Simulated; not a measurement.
# KBe4I: from a guess to a relaxed structure, part 3 of 3

Aim: relax a trial structure of KBe4I and see where it ends.

DFT PBE, scalar-relativistic, plane waves, PAW. The steps go on from the part before.

### 4 Changed: basis.precision f64, mp_grid.grid [3, 3, 3], mp_grid.shift [0.5, 0.5, 0.5], eigensolver.kind davidson

File input.yaml:

```yaml
crystal:
  lattice:
    - [0.0, 3.8507690898, 3.8507690898]
    - [3.8507690898, 0.0, 3.8507690898]
    - [3.8507690898, 3.8507690898, 0.0]
  atoms:
    - { symbol: K, position: [0.5, 0.5, 0.5] }
    - { symbol: Be, position: [0.5587522292, 0.1470825903, 0.1470825903] }
    - { symbol: Be, position: [0.1470825903, 0.5587522292, 0.1470825903] }
    - { symbol: Be, position: [0.1470825903, 0.1470825903, 0.5587522292] }
    - { symbol: Be, position: [0.1470825903, 0.1470825903, 0.1470825903] }
    - { symbol: I, position: [0.75, 0.75, 0.75] }
basis:
  ecutwfc: 420
  precision: f64
kpoints:
  mp_grid: { grid: [3, 3, 3], shift: [0.5, 0.5, 0.5] }
hamiltonian:
  xc: pbe
scf:
  occupations: { method: gaussian, width: 0.1 }
  eigensolver: { kind: davidson }
output:
  forces: true
  eigenvalues: true
  stress: true
```

Started as:

```
$ dft run input.yaml --threads 1 --pin off --max-ram 2560MiB --backend cpu --events-out ev --progress --plain --runs-dir out
```

The program printed, shortened:

```text
Warning: crystal.symmetry: narrowed to the stabiliser of the k-point mesh — unitary ops 24 → 6; excluded 18 operations that carry a point of the 3×3×3 mesh (shift [0.5, 0.5, 0.5]) off the mesh (the run samples exactly the mesh kpoints.mp_grid names, as under crystal.symmetry.detect: [...]
Warning: RAYON_NUM_THREADS=1 ignored (pool sized by the plan → 1); use --threads N
[...]
Pseudopotentials: kind: paw
Pseudopotential: K, paw, valence charge 9, recommended cutoff 420 eV (normal), K.paw
Pseudopotential: Be, paw, valence charge 2, recommended cutoff 420 eV (normal), Be.paw
[...]
  atom   4  Be    -0.01705512    -0.01705512     0.06806193
  atom   5  Be    -0.00379105    -0.00379105    -0.00379105
  atom   6  I      0.00104304     0.00104304     0.00104304
[...]
--- Stress (GPa, compression-positive) ---
        0.487407       0.136487       0.136487
        0.136487       0.487407       0.136487
        0.136487       0.136487       0.487407
  P = ⅓ Tr σ = 0.4874 GPa (4.874 kbar)
--- Band table (eV; the first three rows and the last of 6) ---
  k-point 0: bands = ["-40.0304", "-40.0132", "-40.0132", "-39.9803", "-39.9803", "-23.7096", "-7.7432", "-7.3536", "-7.3536", "-7.2016", "0.0883", "2.0135", "2.0135", "2.2664", "4.2267", "5.6896", "5.6896", "6.4587", "7.1535", "7.1535"]
[...]
```

Run time: 0.87 s. Hardware: 1 thread of AMD EPYC 9R45 (Zen 5), shared host; peak memory 0.39 GiB.

| run | ending | energy change | pressure (GPa) | gap (eV) | force (eV/Å) | cycles | time |
| --- | --- | --- | --- | --- | --- | --- | --- |
| step 3 | converged | 0 | 0.0 | 0.00 | 0.00 | - | 19 s |
| variant | converged | +22.7 meV/atom | 0.5 | 0.00 | 0.07 | 7 | 0.87 s |

Changing the arithmetic precision, k-point mesh and solver moves the energy by +22.7 meV/atom, and the pressure goes from 0.0 to 0.5 GPa and the largest force goes from 0.00 to 0.07 eV/Å. Sampling errors of the energy have no fixed sign. Of the settings changed, the mesh is the one that moves energies this far. These settings are too coarse to quote as the system's properties.

### 5 Outcome

This closing draws on all 3 parts. Changes of volume or cell count from the first structure of part 1.

```
                              quantity                                                                      value
symmetry at the end (tolerance 0.05 Å)                                                space group F-43m (No. 216)
                     conventional cell  a = 7.702 Å, b = 7.702 Å, c = 7.702 Å, α = 90.00°, β = 90.00°, γ = 90.00°
                                volume                                                              19.03 Å³/atom
              energy over the elements                                                              +1.02 eV/atom
                       gap on the mesh                                                               none (metal)
```

What this shows: The space group F-43m (No. 216) is kept, and the volume per atom shrinks by 5.7 % from the first guess. The formation energy is positive, so the separate elements lie lower. No finished test with a distortion of lower symmetry is shown, so the end may be a saddle point. The runs treat I without spin-orbit coupling. Spin polarisation is off in the runs that give these values; a magnetic solution could lie lower.
